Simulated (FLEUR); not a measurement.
# InSb3 (Pm-3m) in FLEUR: a series of runs, part 2 of 2

FLEUR MaX-R8.1 (later development tree). The steps go on from the part before.

**6. Equation of state, LDA, 28.87 Å³/atom (volume scaled by 1.04)**

Changes to inp.xml since step 5:

```diff
@@ -24,3 +24,3 @@
       <xi:include xmlns:xi="http://www.w3.org/2001/XInclude" href="sym.xml"> </xi:include>
-      <bulkLattice scale="1.0000000000">
+      <bulkLattice scale="1.0131594038">
          <bravaisMatrix>
```

Potentials or basis: all-electron, FLAPW.

Launch:

```sh
$ inpgen -f crystal.txt -profile fastHighL
$ # inp.xml edited to the form shown
$ fleur_MPI
```

Run time: 2.7 min. Hardware: 1 thread of Arm Neoverse V2, shared host; peak memory 0.11 GiB.

Results (log left out):

```yaml
Free_energy: -688788.3951 eV
Band_gap_on_the_k_mesh: none (metal or under the smearing width)
Valence_electrons_inside_the_program's_atomic_spheres: Sb 19.00; In 19.38 (radii Sb 2.66, In 2.66 bohr)
```

**7. Equation of state, LDA, 29.42 Å³/atom (volume scaled by 1.06)**

Changes to inp.xml since step 6:

```diff
@@ -24,3 +24,3 @@
       <xi:include xmlns:xi="http://www.w3.org/2001/XInclude" href="sym.xml"> </xi:include>
-      <bulkLattice scale="1.0131594038">
+      <bulkLattice scale="1.0196128224">
          <bravaisMatrix>
```

Launch:

```sh
$ inpgen -f crystal.txt -profile fastHighL
$ # inp.xml edited to the form shown
$ fleur_MPI
```

It took 2.8 min on 1 thread of Arm Neoverse V2, shared host; peak memory 0.11 GiB.

It converged, with:

```
Free energy                                           : -688788.3165 eV
Band gap on the k mesh                                : none (metal or under the smearing width)
Valence electrons inside the program's atomic spheres : Sb 18.99; In 19.37 (radii Sb 2.66, In 2.66 bohr)
```

**8. Equation of state, LDA**

This step only gathers the single runs of the series.

What came out:

| Item | Value |
| --- | --- |
| Equilibrium volume | 25.82 Å³/atom (rough: see the caveat) |
| Bulk modulus | 65 GPa (rough) |

Energy against volume, from the lowest point:
```tsv
volume (Å³/atom)	energy (meV/atom)
26.093	0.00
26.648	4.46
27.758	24.66
28.868	56.85
29.424	76.49
```

Caveat: the minimum lies near or beyond the end of the volumes run.
